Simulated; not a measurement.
**SnSe: random packings**

Aim: for SnSe, see where random packings of this composition relax to.

Program: an electronic-structure code. Level of theory: DFT PBE+D3(BJ), scalar-relativistic, plane waves, PAW. These are calculated values, not measurements.

2 further runs of the same task are left out: 2 set aside as unsound or not needed. Runs told in other sessions of the task aren't counted.

**1. Starting point**

The structure is cubic, space group Fm-3m (No. 225). Conventional cell: a = 5.978 Å, b = 5.978 Å, c = 5.978 Å, α = 90.00°, β = 90.00°, γ = 90.00°. Sn (site symmetry m-3m) is surrounded by 6 Se at 2.99 Å. Se (site symmetry m-3m) is surrounded by 6 Sn at 2.99 Å.

As a file:

```cif
data_structure
_symmetry_space_group_name_H-M 'P 1'
_symmetry_Int_Tables_number 1
_cell_length_a 4.2268
_cell_length_b 4.2268
_cell_length_c 4.2268
_cell_angle_alpha 60.000
_cell_angle_beta 60.000
_cell_angle_gamma 60.000
_cell_volume 53.40
loop_
_atom_site_label
_atom_site_type_symbol
_atom_site_fract_x
_atom_site_fract_y
_atom_site_fract_z
_atom_site_occupancy
Sn1 Sn 0.00000 0.00000 0.00000 1
Se1 Se 0.50000 0.50000 0.50000 1
```

This cell was relaxed beforehand with the same method: volume 26.70 Å³/atom, gap on the mesh 0.52 eV.

Reference energy of this cell: -11494.8665 eV (2 atoms, 10×10×10 mesh, zero smearing).

**2. Next cell: atoms packed at random at 1.08 times the crystal's volume**

4 Sn, 4 Se were thrown into a skewed cell at random, at 1.08 times a reference volume of the solid, and pushed apart as soft spheres.

The cell holds 4 Sn, 4 Se: a = 6.167 Å, b = 6.126 Å, c = 6.194 Å, α = 92.16°, β = 99.23°, γ = 91.62°.

**3. Relaxing on a coarse mesh**

A cheap relaxation: coarse mesh, no symmetry, loose thresholds.

input.yaml reads:

```yaml
crystal:
  lattice:
    - [6.146441, -0.091925, -0.498199]
    - [-0.091925, 6.123678, -0.120043]
    - [-0.498199, -0.120043, 6.172919]
  atoms:
    - { symbol: Sn, position: [0.6685158797, 0.8448001374, 0.8816620507] }
    - { symbol: Sn, position: [0.5345060145, 0.7234894328, 0.4149894777] }
    - { symbol: Sn, position: [0.2259903641, 0.4734531107, 0.5594051799] }
    - { symbol: Sn, position: [0.1282298489, 0.1471867696, 0.9672666895] }
    - { symbol: Se, position: [0.7913761672, 0.2486026007, 0.4930227572] }
    - { symbol: Se, position: [0.259198215, 0.0011762753, 0.4526253418] }
    - { symbol: Se, position: [0.2189921956, 0.7362555263, 0.9611977307] }
    - { symbol: Se, position: [0.6435587229, 0.4316675415, 0.9509803691] }
  symmetry: { detect: false }
basis:
  ecutwfc: 420
kpoints:
  mp_grid: { grid: [2, 2, 2], shift: [0.5, 0.5, 0.5] }
hamiltonian:
  xc: pbe
  dispersion: d3bj
scf:
  occupations: { method: gaussian, width: 0.1 }
  lower_state_search: "off"
output:
  forces: true
  stress: true
  eigenvalues: true
relax:
  adjacent_minimum: "off"
  f_tol: 0.04
  max_steps: 70
  cell: { stress_tol: 0.3 }
```

The run is started by

```sh
> dft run input.yaml --threads 2 --pin off --max-ram 5120MiB --backend cpu --events-out ev --progress --plain --runs-dir out
```

The program printed (excerpt; [...] marks lines left out):

```text
Warning: RAYON_NUM_THREADS=2 ignored (pool sized by the plan → 2); use --threads N
[...]
Pseudopotentials: kind: paw
Pseudopotential: Sn, paw, valence charge 14, recommended cutoff 420 eV (normal), Sn.paw
Pseudopotential: Se, paw, valence charge 16, recommended cutoff 420 eV (normal), Se.paw
Functional definition: PBE
[...]
Crystal: 8 atoms, lattice volume = 230.670 Å³
Basis set: ecut = 420 eV, 4523 PW (Γ), exchange–correlation on 90×90×90 points (8 copies of the dense FFT grid, shifted against one another)
Bands: 72, of which v1, the nominal top of the filled ones, is band 60 counted from 1 (59 counted from 0)
Symmetry: 1 space group operations
k-points: 4 of 8 (time reversal used)
[...]
SCF iter   1: F=—  HF=-45975.269468 eV  |F-HF|=—  |Δ(HF+E_count)|=         —  Δρ=4.57e-3  dr2=9.25e-2  ethr=1.77e-3  ⟨swp⟩=7.2  Hψ=1148  notcnv=0  defer=1
[...]
WARN: dispersion: an atom stands within reach of a switch of its C6 between two reference coordination numbers of its element: through that C6 alone, e_disp changes by 0.025 eV or more while the distances to its neighbours run over a stretch of 0.05 Å that contains this geometry (sites [...]
relax step   1: F+E_penalty+E_count = -45975.25101148 eV  Δ(F+E_penalty+E_count) = +0.000e0 eV  max|allowed force component| = 3.163e0 eV/Å  Δτ_max = 0.0000 Å  P = +0.774 GPa  Ω = 230.670 Å³  (9 SCF iters, dr2 threshold 1.00e-7 eV, accepted)
[...]
relax step   7: F+E_penalty+E_count = -45978.20882430 eV  Δ(F+E_penalty+E_count) = -2.494e-1 eV  max|allowed force component| = 4.950e-1 eV/Å  Δτ_max = 0.1983 Å  P = +0.166 GPa  Ω = 202.331 Å³  energy of the carried Pulay correction = +4.850e-3 eV  (6 SCF iters, dr2 threshold 8.00e-7 eV, accepted)
relax step   8: F+E_penalty+E_count = -45978.53636083 eV  Δ(F+E_penalty+E_count) = -3.275e-1 eV  max|allowed force component| = 5.662e-1 eV/Å  Δτ_max = 0.1984 Å  P = +0.026 GPa  Ω = 203.287 Å³  energy of the carried Pulay correction = +4.676e-3 eV  (6 SCF iters, dr2 threshold 8.00e-7 eV, accepted)
```

**4. The output, continued: atoms packed at random at 1.08 times the crystal's volume**

The log, continued:

```text
relax step   9: F+E_penalty+E_count = -45978.94409231 eV  Δ(F+E_penalty+E_count) = -4.077e-1 eV  max|allowed force component| = 6.526e-1 eV/Å  Δτ_max = 0.1979 Å  P = +0.260 GPa  Ω = 203.686 Å³  energy of the carried Pulay correction = +4.604e-3 eV  (6 SCF iters, dr2 threshold 8.00e-7 eV, accepted)
relax step  10: F+E_penalty+E_count = -45979.42278398 eV  Δ(F+E_penalty+E_count) = -4.787e-1 eV  max|allowed force component| = 7.903e-1 eV/Å  Δτ_max = 0.1988 Å  P = +0.527 GPa  Ω = 204.491 Å³  energy of the carried Pulay correction = +4.458e-3 eV  (6 SCF iters, dr2 threshold 8.00e-7 eV, accepted)
relax step  11: F+E_penalty+E_count = -45979.99740908 eV  Δ(F+E_penalty+E_count) = -5.746e-1 eV  max|allowed force component| = 6.889e-1 eV/Å  Δτ_max = 0.1945 Å  P = +0.329 GPa  Ω = 205.650 Å³  energy of the carried Pulay correction = +4.249e-3 eV  (6 SCF iters, dr2 threshold 8.00e-7 eV, accepted)
relax step  12: F+E_penalty+E_count = -45980.53268204 eV  Δ(F+E_penalty+E_count) = -5.353e-1 eV  max|allowed force component| = 4.914e-1 eV/Å  Δτ_max = 0.1951 Å  P = +0.307 GPa  Ω = 205.970 Å³  energy of the carried Pulay correction = +4.192e-3 eV  (7 SCF iters, dr2 threshold 8.00e-7 eV, accepted)
relax step  13: F+E_penalty+E_count = -45980.88703652 eV  Δ(F+E_penalty+E_count) = -3.544e-1 eV  max|allowed force component| = 3.690e-1 eV/Å  Δτ_max = 0.2000 Å  P = +0.146 GPa  Ω = 206.723 Å³  energy of the carried Pulay correction = +4.057e-3 eV  (7 SCF iters, dr2 threshold 8.00e-7 eV, accepted)
relax step  14: F+E_penalty+E_count = -45981.20150647 eV  Δ(F+E_penalty+E_count) = -3.145e-1 eV  max|allowed force component| = 2.930e-1 eV/Å  Δτ_max = 0.2000 Å  P = -0.475 GPa  Ω = 207.508 Å³  energy of the carried Pulay correction = +3.917e-3 eV  (6 SCF iters, dr2 threshold 8.00e-7 eV, accepted)
relax step  15: F+E_penalty+E_count = -45981.61526619 eV  Δ(F+E_penalty+E_count) = -4.138e-1 eV  max|allowed force component| = 2.961e-1 eV/Å  Δτ_max = 0.1971 Å  P = -0.606 GPa  Ω = 205.873 Å³  energy of the carried Pulay correction = +4.209e-3 eV  (6 SCF iters, dr2 threshold 8.00e-7 eV, accepted)
relax step  16: F+E_penalty+E_count = -45982.00466193 eV  Δ(F+E_penalty+E_count) = -3.894e-1 eV  max|allowed force component| = 3.668e-1 eV/Å  Δτ_max = 0.1951 Å  P = -0.250 GPa  Ω = 203.768 Å³  energy of the carried Pulay correction = +4.589e-3 eV  (6 SCF iters, dr2 threshold 8.00e-7 eV, accepted)
relax step  17: F+E_penalty+E_count = -45982.27132688 eV  Δ(F+E_penalty+E_count) = -2.667e-1 eV  max|allowed force component| = 2.944e-2 eV/Å  Δτ_max = 0.1600 Å  P = +0.031 GPa  Ω = 203.561 Å³  energy of the carried Pulay correction = +4.626e-3 eV  (6 SCF iters, dr2 threshold 8.00e-7 eV, accepted)
relax step  18: F+E_penalty+E_count = -45982.28408659 eV  Δ(F+E_penalty+E_count) = -1.276e-2 eV  max|allowed force component| = 1.823e-3 eV/Å  Δτ_max = 0.0202 Å  P = -0.001 GPa  Ω = 203.755 Å³  energy of the carried Pulay correction = +4.591e-3 eV  (5 SCF iters, dr2 threshold 7.91e-7 eV, accepted)
Basis set: ecut = 420 eV, 3911 PW (Γ), exchange–correlation on 80×80×80 points (8 copies of the dense FFT grid, shifted against one another)
Initial wavefunctions: pseudopotential atomic-orbital guess (no wavefunctions were taken with the density)
iter 1 solved again at ethr=2.11e-7 eV; its pass at ethr=3.10e-3 eV (dr2=2.53e-4 eV) is discarded
SCF iter   1: F=—  HF=-45982.279488 eV  |F-HF|=—  |Δ(HF+E_count)|=         —  Δρ=3.00e-4  dr2=5.99e-6  ethr=2.11e-7  ⟨swp⟩=3.0  Hψ=1680  notcnv=0
preconditioner: auto → Resta (q_TF=auto, 2.498 Å⁻¹)  ε∞=2.9  [insulator: Δε(μ)=3.231 eV  Ē_g=17.038 eV  σ=0.100 eV  W_gap=1.00  n_scr=56 (ndim 8)  ℏωp=23.3 eV  f_vac=0.007  D(μ)=0.00/eV (n_scr^D=0)  ε∞_Penn≈2.9]
SCF iter   2: F=—  HF=-45982.281194 eV  |F-HF|=—  |Δ(HF+E_count)|=   1.71e-3  Δρ=1.52e-4  dr2=1.66e-6  ethr=4.99e-9  ⟨swp⟩=2.0  Hψ=528  notcnv=0
SCF iter   3: F=—  HF=-45982.281747 eV  |F-HF|=—  |Δ(HF+E_count)|=   5.52e-4  Δρ=2.94e-5  dr2=9.90e-8  ethr=1.38e-9  ⟨swp⟩=2.0  Hψ=368  notcnv=0
SCF iter   4: F=-45982.281767 eV  HF=-45982.281767 eV  |F-HF|=6.38e-9  |Δ(HF+E_count)|=   2.05e-5  Δρ=1.66e-6  dr2=2.61e-9  ethr=2.40e-12  ⟨swp⟩=3.0  Hψ=1302  notcnv=0
SCF 19 converged in 4 iterations: F = -45982.281767 eV  dr2 = 2.61e-9
relax step  19: F+E_penalty+E_count = -45982.28176721 eV  Δ(F+E_penalty+E_count) = +2.319e-3 eV  max|allowed force component| = 1.857e-3 eV/Å  Δτ_max = 0.0000 Å  P = -0.010 GPa  Ω = 203.755 Å³  stress off target by 2.68e-2 GPa  SCF on the basis re-selected at this cell (its energy is not comparable with the rows above)  (4 SCF iters)
basis re-selected at this cell: Δ(F+E_penalty+E_count) = +2.319e-3 eV, ΔP = -0.009 GPa vs the last step (what re-selecting the basis moved, of the pressure what is left beyond the Pulay correction that the steps carried, after the strain that the cell walked since its last selection, with what the two solves' SCF thresholds leave and, on support functions, any second-order correction that the steps lacked; it is no measure of the basis error at this ecutwfc). The dense FFT grid was sized anew with the basis: this SCF ran on 40×40×40 points, the steps before it on 45×45×45, so part of this shift can come from that change (see relax.cell in the input reference). This SCF's stress stands 2.68e-2 GPa from its target on what of the cell is left free (relax.cell.stress_tol is 3.00e-1 GPa) and its largest allowed force component is 1.86e-3 eV/Å (relax.f_tol is 4.00e-2 eV/Å): within both
SCF converged after 4 iterations
Free energy (F): -45982.281767 eV
Harris-Foulkes:  -45982.281767 eV  (|F-HF|=6.38e-9)
Internal energy: -45982.281767 eV  (E = F + TS)
E sigma→0 (E₀):  -45982.281767 eV
Fermi energy:    10.755074 eV
--- Per-component energies (eV) ---
  E_band       = -1810.145579
  E_kinetic    = 1215.344193
  E_local      = -12834.392334  (includes V_loc(G=0)·N_el)
  E_nonlocal   = -2512.485687
  E_hartree    = 6815.689682
  E_xc         = -1952.435635
  E_vxc        = -782.531878  (∫ρ·V_xc dr)
  E_paw        = -24179.167125  (= ΣΔE_a)
  E_vpaw       = -527.462103  (= ΣTr[D̂ρ^β])
  E_aug_tail   = -0.002371  (compensation charges beyond the density's cutoff)
  E_ewald      = -12531.799711
  E_disp       = -3.032779  (pairwise vdW)
  E_smearing   = -0.000000  (= −TS)
  E_closure    = 0.000000  (closes the sum)
  Σ components = -45982.281767   (vs F -45982.281767, Δ=0.00e0)
--- Forces (eV/Å), atoms counted from 1 ---
  atom   1  Sn    -0.00185734     0.00094905     0.00091353
  atom   2  Sn     0.00154180     0.00030407    -0.00127535
  atom   3  Sn     0.00163819    -0.00077177    -0.00076336
  atom   4  Sn    -0.00135709     0.00040431     0.00069223
  atom   5  Se     0.00122701    -0.00069265     0.00067905
  atom   6  Se     0.00112647    -0.00077665    -0.00019667
  atom   7  Se    -0.00098587     0.00019764    -0.00073251
  atom   8  Se    -0.00133485     0.00038660     0.00068239
  max |Σ_I F_I| component: 1.68e-6 eV/Å
--- Stress (GPa, compression-positive) ---
       -0.009403      -0.003133       0.018209
       -0.003133      -0.014647      -0.007929
        0.018209      -0.007929      -0.005970
  P = ⅓ Tr σ = -0.0100 GPa (-0.100 kbar)
--- Band table (eV) ---
  k-point 0: bands = ["-37.9418", "-37.9418", "-37.9418", "-37.9418", "-37.9418", "-37.9418", "-37.9417", "-37.9417", "-37.9406", "-37.9406", "-37.9406", "-37.9405", "-37.9404", "-37.9404", "-37.9403", "-37.9403", "-37.9402", "-37.9402", "-37.9402", "-37.9401", "-11.4872", "-11.4872", "-11.4872", "-11.4673", "-11.4672", "-11.4616", "-11.4616", "-11.4616", "-11.4592", "-11.4592", "-11.4592", "-11.4580", "-11.4512", "-11.4512", "-11.4442", "-11.4441", "-11.4441", "-11.4402", "-11.4401", "-11.4401", "-3.8842", "-3.1192", "-3.1189", "-3.1178", "2.4833", "2.4846", "2.4896", "3.2071", "5.7004", "5.7012", "5.7017", "6.7606", "6.7678", "6.7695", "7.7195", "7.7269", "7.8328", "7.8362", "7.8371", "9.1378", "12.3723", "12.5900", "12.5923", "12.8941", "12.9021", "12.9046", "13.4977", "13.5032", "13.5045", "14.6039", "14.6049", "14.6056"]
  k-point 1: bands = ["-37.9418", "-37.9418", "-37.9418", "-37.9418", "-37.9418", "-37.9418", "-37.9418", "-37.9417", "-37.9406", "-37.9406", "-37.9405", "-37.9405", "-37.9404", "-37.9404", "-37.9403", "-37.9403", "-37.9402", "-37.9402", "-37.9402", "-37.9401", "-11.4873", "-11.4872", "-11.4872", "-11.4673", "-11.4672", "-11.4616", "-11.4616", "-11.4615", "-11.4592", "-11.4592", "-11.4592", "-11.4579", "-11.4512", "-11.4511", "-11.4441", "-11.4441", "-11.4441", "-11.4402", "-11.4401", "-11.4401", "-3.8846", "-3.1192", "-3.1183", "-3.1177", "2.4831", "2.4865", "2.4892", "3.2046", "5.6990", "5.6996", "5.7000", "6.7635", "6.7672", "6.7725", "7.7221", "7.7289", "7.8329", "7.8347", "7.8374", "9.1383", "12.3747", "12.5922", "12.5950", "12.8933", "12.8979", "12.9039", "13.4975", "13.5004", "13.5045", "14.6017", "14.6029", "14.6036"]
  k-point 2: bands = ["-37.9418", "-37.9418", "-37.9418", "-37.9418", "-37.9418", "-37.9417", "-37.9417", "-37.9417", "-37.9406", "-37.9406", "-37.9406", "-37.9405", "-37.9404", "-37.9404", "-37.9403", "-37.9403", "-37.9402", "-37.9402", "-37.9402", "-37.9401", "-11.4872", "-11.4872", "-11.4872", "-11.4672", "-11.4672", "-11.4616", "-11.4616", "-11.4616", "-11.4591", "-11.4591", "-11.4591", "-11.4580", "-11.4512", "-11.4512", "-11.4442", "-11.4442", "-11.4441", "-11.4401", "-11.4401", "-11.4401", "-3.8837", "-3.1192", "-3.1189", "-3.1184", "2.4839", "2.4850", "2.4875", "3.2099", "5.7024", "5.7027", "5.7032", "6.7611", "6.7646", "6.7662", "7.7187", "7.7228", "7.8344", "7.8361", "7.8368", "9.1372", "12.3696", "12.5879", "12.5889", "12.8991", "12.9033", "12.9048", "13.5008", "13.5034", "13.5046", "14.6066", "14.6071", "14.6075"]
  k-point 3: bands = ["-37.9418", "-37.9418", "-37.9418", "-37.9418", "-37.9418", "-37.9418", "-37.9418", "-37.9417", "-37.9406", "-37.9405", "-37.9405", "-37.9405", "-37.9404", "-37.9404", "-37.9403", "-37.9403", "-37.9402", "-37.9402", "-37.9402", "-37.9401", "-11.4873", "-11.4873", "-11.4872", "-11.4673", "-11.4672", "-11.4615", "-11.4615", "-11.4615", "-11.4592", "-11.4592", "-11.4592", "-11.4579", "-11.4512", "-11.4511", "-11.4441", "-11.4441", "-11.4440", "-11.4402", "-11.4401", "-11.4401", "-3.8848", "-3.1189", "-3.1183", "-3.1177", "2.4840", "2.4864", "2.4888", "3.2034", "5.6984", "5.6988", "5.6991", "6.7648", "6.7687", "6.7723", "7.7238", "7.7294", "7.8330", "7.8348", "7.8367", "9.1385", "12.3759", "12.5936", "12.5960", "12.8935", "12.8972", "12.9016", "13.4974", "13.5004", "13.5032", "14.6011", "14.6019", "14.6022"]
--- Relaxed structure (18 steps of the walk, 18 accepted, 1 SCFs on fresh bases) ---
  F+E_penalty+E_count = -45982.28176721 eV   max|allowed force component| = 1.857e-3 eV/Å   (the final SCF, on the basis selected at the relaxed cell)
  cell:  # Å, volume = 203.7554 Å³
    - [5.884392773181516, 0.0005275153150593737, -0.0036272900221540616]
    - [0.0007323728224069449, 5.884564315502135, 0.0016458335112743833]
    - [-0.0036393593259494428, 0.0015392742908395124, 5.884279739741661]
  atoms:
    - { symbol: Sn, position: [0.43400618752216596, 0.8257456595286049, 0.9601136003780558] }
    - { symbol: Sn, position: [0.9336060894348971, 0.8258555076960274, 0.4602509554537382] }
    - { symbol: Sn, position: [0.4335918188381154, 0.32591705580149843, 0.46013610672722366] }
    - { symbol: Sn, position: [-0.06601921673089606, 0.3257661555198091, 0.960089429060286] }
    - { symbol: Se, position: [0.9336298152602943, 0.3258804430926644, 0.4600937235270977] }
    - { symbol: Se, position: [0.4336403541596207, -0.17409038641785887, 0.4601433850041615] }
    - { symbol: Se, position: [-0.0660428129557465, 0.8257834823841841, 0.9602229881218967] }
    - { symbol: Se, position: [0.43395517237154946, 0.3257734766950717, 0.9600994083275395] }
```

Wall time 2.9 min (2 threads of Intel Xeon at 2.50GHz (Skylake/Cascade Lake), shared host); peak memory 0.56 GiB.

Step by step:

```
step  energy from step 1 (eV/cell)  largest force component (eV/Å)  pressure (GPa)  volume (Å³)
   1                        0.0000                          3.1627            0.77       230.67
   2                       -1.0336                          1.1238           -2.01       229.04
   3                       -1.6777                          0.6716           -1.12       216.20
   4                       -2.1666                          0.5064            0.04       205.88
   5                       -2.4762                          0.3371            0.87       200.66
   6                       -2.7084                          0.4407            0.25       202.12
   7                       -2.9578                          0.4950            0.17       202.33
   8                       -3.2853                          0.5662            0.03       203.29
   9                       -3.6931                          0.6526            0.26       203.69
  10                       -4.1718                          0.7903            0.53       204.49
  11                       -4.7464                          0.6889            0.33       205.65
  12                       -5.2817                          0.4914            0.31       205.97
  13                       -5.6360                          0.3690            0.15       206.72
  14                       -5.9505                          0.2930           -0.47       207.51
  15                       -6.3643                          0.2961           -0.61       205.87
  16                       -6.7537                          0.3668           -0.25       203.77
  17                       -7.0203                          0.0294            0.03       203.56
  18                       -7.0331                          0.0018            0.00       203.76
  19                       -7.0308                          0.0019           -0.01       203.76
```

Step 1 is the start. Step 19 repeats the geometry before on a plane-wave basis chosen anew for that cell, so the energy can jump there without any move; the table keeps such jumps.

| input's cell | before | after | change |
| --- | --- | --- | --- |
| a (Å) | 6.167 | 5.884 | -4.6 % |
| b (Å) | 6.126 | 5.885 | -3.9 % |
| c (Å) | 6.194 | 5.884 | -5.0 % |
| α (°) | 92.16 | 89.97 | -2.19° |
| β (°) | 99.23 | 90.07 | -9.16° |
| γ (°) | 91.62 | 89.99 | -1.63° |
| volume (Å³/atom) | 28.83 | 25.47 | -11.7 % |

The atom that moved most is Sn2, by 2.44 Å, apart from the change of the cell.

(Part 1 of 2 ends here.)
